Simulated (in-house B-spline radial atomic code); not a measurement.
**Am⁷³⁺: excited configurations**

Aim: the energies of several excited configurations of Am⁷³⁺ above a reference configuration, each from its own self-consistent run.

The numbers are computed with in-house B-spline radial atomic code version 1 (Dirac-Hartree-Fock, average of configuration, Fermi nucleus, basis-set limit), except any that are marked as measured or tabulated.

## Step 1: Starting point

* element: americium (Z = 95)
* charge: +73
* electrons: 22
* configuration: [Ar] 3d4
* Hamiltonian: Dirac-Coulomb
* nucleus: Fermi, rms radius 5.905 fm

Outer shells as boxes (Hund's rule):

[Ar] 3d4
```
[Ar] core
3d [↑ ][↑ ][↑ ][↑ ][  ]
```

The boxes draw the filling by Hund's rule, which heavy ions in jj coupling don't follow; these runs average over all states of the configuration.

Input settings:

```ini
Z = 95
electrons = 22.0
configuration = [Ar] 3d4
hamiltonian = dirac
method = hf
spin_polarised = False
nucleus = fermi
rms_radius = 5.9048
mass_number = 243
atomic_mass = 243.061379889
speed_of_light = 137.035999084
```

From the earlier run of the reference: total energy -24463.135197 hartree. Levels, eight at most:

```
orbital  occupation  energy (eV)  <r> (bohr)
  2s1/2           2     -29718.1     0.05346
  2p1/2           2     -28906.9     0.04311
  2p3/2           4     -24354.0     0.05351
  3s1/2           2     -11335.2      0.1345
  3p1/2           2     -10993.5      0.1256
  3p3/2           4     -9818.58      0.1419
  3d3/2         1.6     -9393.38      0.1211
  3d5/2         2.4     -9151.45      0.1259
```

## Step 2: Run with [Ne] 3s2 3p5 3d4 5s1

The settings differ from step 1 so:

```diff
@@ -2,3 +2,3 @@
 electrons = 22.0
-configuration = [Ar] 3d4
+configuration = [Ne] 3s2 3p5 3d4 5s1
 hamiltonian = dirac
```

Results of the run (chosen fields of its result record, rounded):

```text
{
  "status": "converged",
  "iterations": 7,
  "energy [hartree]": {"total": -24219.0262931, "kinetic": 31337.7980242, "nuclear": -57908.4488813, "coulomb": 2608.36923714, "exact_exchange": -256.744673121},
  "breit [hartree]": {"gaunt": 40.14725, "retardation": -3.858652, "frequency_dependence": -1.092053},
  "qed [hartree]": {"self_energy": 38.57787, "uehling": -10.15908, "wichmann_kroll": 0.560593},
  "total_with_corrections [hartree]": -24154.8150341,
  "orbitals [hartree, bohr; first row names the columns]": [
    ["name", "occ", "eps", "<r>"],
    ["1s1/2", 2.0, -4849.9775, 0.013012],
    ["2s1/2", 2.0, -1097.3089, 0.053418],
    ["2p1/2", 2.0, -1067.6411, 0.043113],
    ["2p3/2", 4.0, -900.07345, 0.053511],
    ["3s1/2", 2.0, -419.62388, 0.13415],
    ["3p1/2", 1.6667, -407.60847, 0.12519],
    ["3p3/2", 3.3333, -364.18252, 0.14139],
    ["3d3/2", 1.6, -348.79275, 0.12056],
    ["3d5/2", 2.4, -339.8378, 0.12533],
    ["5s1/2", 1.0, -131.0369, 0.42313]
  ],
  "sum_r [bohr^k]": {"-1": 609.7555, "1": 2.298171, "2": 0.4468402},
  "energy_minus_base [hartree]": 244.108904,
  "energy_minus_base_with_corrections [hartree]": 243.565153
}
```

Run time: 0.29 s. Hardware: 1 thread, shared host.

energy_minus_base is the energy less that of the reference run.

## Step 3: [Ne] 3s2 3p5 3d4 6d1

The settings differ from step 2 so:

```diff
@@ -2,3 +2,3 @@
 electrons = 22.0
-configuration = [Ne] 3s2 3p5 3d4 5s1
+configuration = [Ne] 3s2 3p5 3d4 6d1
 hamiltonian = dirac
```

Result record:

```text
{
  "status": "converged",
  "iterations": 7,
  "energy [hartree]": {"total": -24168.0074476, "kinetic": 31259.6383073, "nuclear": -57760.3005024, "coulomb": 2588.99862034, "exact_exchange": -256.343872919},
  "breit [hartree]": {"gaunt": 40.06991, "retardation": -3.850664, "frequency_dependence": -1.094017},
  "qed [hartree]": {"self_energy": 38.46649, "uehling": -10.12901, "wichmann_kroll": 0.5590379},
  "total_with_corrections [hartree]": -24103.9505099,
  "orbitals [hartree, bohr; first row names the columns]": [
    ["name", "occ", "eps", "<r>"],
    ["1s1/2", 2.0, -4851.1246, 0.013011],
    ["2s1/2", 2.0, -1098.2228, 0.053418],
    ["2p1/2", 2.0, -1068.6237, 0.043109],
    ["2p3/2", 4.0, -901.02062, 0.053507],
    ["3s1/2", 2.0, -420.41396, 0.13415],
    ["3p1/2", 1.6667, -408.44714, 0.12517],
    ["3p3/2", 3.3333, -365.0033, 0.14136],
    ["3d3/2", 1.6, -349.64129, 0.12052],
    ["3d5/2", 2.4, -340.68075, 0.12529],
    ["6d3/2", 0.4, -80.60306, 0.64723],
    ["6d5/2", 0.6, -79.626895, 0.65583]
  ],
  "sum_r [bohr^k]": {"-1": 608.1954, "1": 2.527141, "2": 0.7266261},
  "energy_minus_base [hartree]": 295.127749,
  "energy_minus_base_with_corrections [hartree]": 294.429677
}
```

It took 0.32 s on 1 thread, shared host.

## Step 4: Configuration [Ne] 3s2 3p5 3d4 5g1

The settings differ from step 3 so:

```diff
@@ -2,3 +2,3 @@
 electrons = 22.0
-configuration = [Ne] 3s2 3p5 3d4 6d1
+configuration = [Ne] 3s2 3p5 3d4 5g1
 hamiltonian = dirac
```

Result record:

```text
{
  "status": "converged",
  "iterations": 7,
  "energy [hartree]": {"total": -24198.239247, "kinetic": 31288.5061616, "nuclear": -57839.2789534, "coulomb": 2608.73182493, "exact_exchange": -256.198280212},
  "breit [hartree]": {"gaunt": 40.03293, "retardation": -3.842423, "frequency_dependence": -1.0939},
  "qed [hartree]": {"self_energy": 38.46615, "uehling": -10.12932, "wichmann_kroll": 0.5590551},
  "total_with_corrections [hartree]": -24134.2114351,
  "orbitals [hartree, bohr; first row names the columns]": [
    ["name", "occ", "eps", "<r>"],
    ["1s1/2", 2.0, -4850.298, 0.013011],
    ["2s1/2", 2.0, -1097.3407, 0.053415],
    ["2p1/2", 2.0, -1067.7586, 0.043107],
    ["2p3/2", 4.0, -900.13635, 0.053503],
    ["3s1/2", 2.0, -419.38983, 0.13413],
    ["3p1/2", 1.6667, -407.43588, 0.12515],
    ["3p3/2", 3.3333, -363.9746, 0.14134],
    ["3d3/2", 1.6, -348.6375, 0.12051],
    ["3d5/2", 2.4, -339.67034, 0.12527],
    ["5g7/2", 0.44444, -110.4311, 0.36573],
    ["5g9/2", 0.55556, -110.10303, 0.36761]
  ],
  "sum_r [bohr^k]": {"-1": 609.0267, "1": 2.241303, "2": 0.3926994},
  "energy_minus_base [hartree]": 264.89595,
  "energy_minus_base_with_corrections [hartree]": 264.168752
}
```

Wall time 0.38 s (1 thread, shared host).

## Step 5: Configuration [Ar] 3d3 6g1

The settings differ from step 4 so:

```diff
@@ -2,3 +2,3 @@
 electrons = 22.0
-configuration = [Ne] 3s2 3p5 3d4 5g1
+configuration = [Ar] 3d3 6g1
 hamiltonian = dirac
```

Result record:

```text
{
  "status": "converged",
  "iterations": 7,
  "energy [hartree]": {"total": -24200.0013863, "kinetic": 31345.7236997, "nuclear": -57873.7922262, "coulomb": 2589.46420507, "exact_exchange": -261.397064798},
  "breit [hartree]": {"gaunt": 40.44135, "retardation": -3.888614, "frequency_dependence": -1.125797},
  "qed [hartree]": {"self_energy": 38.56257, "uehling": -10.14047, "wichmann_kroll": 0.5598448},
  "total_with_corrections [hartree]": -24135.5571779,
  "orbitals [hartree, bohr; first row names the columns]": [
    ["name", "occ", "eps", "<r>"],
    ["1s1/2", 2.0, -4850.4446, 0.013013],
    ["2s1/2", 2.0, -1098.6452, 0.053424],
    ["2p1/2", 2.0, -1068.9569, 0.043084],
    ["2p3/2", 4.0, -901.4706, 0.053459],
    ["3s1/2", 2.0, -420.96687, 0.13406],
    ["3p1/2", 2.0, -408.55938, 0.12513],
    ["3p3/2", 4.0, -365.00869, 0.14133],
    ["3d3/2", 1.2, -350.14423, 0.1204],
    ["3d5/2", 1.8, -341.1427, 0.12517],
    ["6g7/2", 0.44444, -76.748476, 0.58609],
    ["6g9/2", 0.55556, -76.555569, 0.58819]
  ],
  "sum_r [bohr^k]": {"-1": 609.3902, "1": 2.473642, "2": 0.6382108},
  "energy_minus_base [hartree]": 263.133811,
  "energy_minus_base_with_corrections [hartree]": 262.823009
}
```

Run time: 0.36 s. Hardware: 1 thread, shared host.

## Step 6: Configuration [Ne] 3s2 3p5 3d4 6f1

The settings differ from step 5 so:

```diff
@@ -2,3 +2,3 @@
 electrons = 22.0
-configuration = [Ar] 3d3 6g1
+configuration = [Ne] 3s2 3p5 3d4 6f1
 hamiltonian = dirac
```

Result record:

```text
{
  "status": "converged",
  "iterations": 7,
  "energy [hartree]": {"total": -24165.8023067, "kinetic": 31256.242099, "nuclear": -57755.2713361, "coulomb": 2589.53751552, "exact_exchange": -256.310585105},
  "breit [hartree]": {"gaunt": 40.04047, "retardation": -3.844361, "frequency_dependence": -1.093711},
  "qed [hartree]": {"self_energy": 38.46558, "uehling": -10.12919, "wichmann_kroll": 0.5590476},
  "total_with_corrections [hartree]": -24101.7692311,
  "orbitals [hartree, bohr; first row names the columns]": [
    ["name", "occ", "eps", "<r>"],
    ["1s1/2", 2.0, -4851.1796, 0.013011],
    ["2s1/2", 2.0, -1098.2238, 0.053416],
    ["2p1/2", 2.0, -1068.6401, 0.043107],
    ["2p3/2", 4.0, -901.02034, 0.053504],
    ["3s1/2", 2.0, -420.34606, 0.13414],
    ["3p1/2", 1.6667, -408.38427, 0.12517],
    ["3p3/2", 3.3333, -364.93618, 0.14135],
    ["3d3/2", 1.6, -349.58009, 0.12052],
    ["3d5/2", 2.4, -340.61682, 0.12529],
    ["6f5/2", 0.42857, -78.035046, 0.62837],
    ["6f7/2", 0.57143, -77.644831, 0.63222]
  ],
  "sum_r [bohr^k]": {"-1": 608.1424, "1": 2.505262, "2": 0.6972784},
  "energy_minus_base [hartree]": 297.33289,
  "energy_minus_base_with_corrections [hartree]": 296.610956
}
```

Wall time 0.39 s (1 thread, shared host).

## Step 7: The excitation energies

| net move | configuration | energy above the reference (eV) | with Breit, QED, recoil (eV) | largest <r> (bohr) |
| --- | --- | --- | --- | --- |
| 3p → 5s | [Ne] 3s2 3p5 3d4 5s1 | 6642.54 | 6627.75 | 0.423 |
| 3d → 6g | [Ar] 3d3 6g1 | 7160.24 | 7151.78 | 0.588 |
| 3p → 5g | [Ne] 3s2 3p5 3d4 5g1 | 7208.19 | 7188.40 | 0.368 |
| 3p → 6d | [Ne] 3s2 3p5 3d4 6d1 | 8030.84 | 8011.84 | 0.656 |
| 3p → 6f | [Ne] 3s2 3p5 3d4 6f1 | 8090.84 | 8071.20 | 0.632 |

Quantum defects of the promoted electron, δ = n − ζ/√(−2ε) with ζ = 74 and ε its orbital energy in hartree:

| promotion | δ |
| --- | --- |
| 3p → 5s | 0.429 |
| 3d → 6g | 0.023 |
| 3p → 5g | 0.017 |
| 3p → 6d | 0.150 |
| 3p → 6f | 0.068 |

What this shows: At the bottom stands 3p → 5s (6642.54 eV), at the top 3p → 6f (8090.84 eV). Of those tabulated, the defect is largest for 5s (0.43) and least for 5g (0.02). Two partly filled shells share a symmetry and can mix in the average, which may lower the energy, for: 3p → 6d. These are averages over configurations, without correlation, not spectroscopic levels.
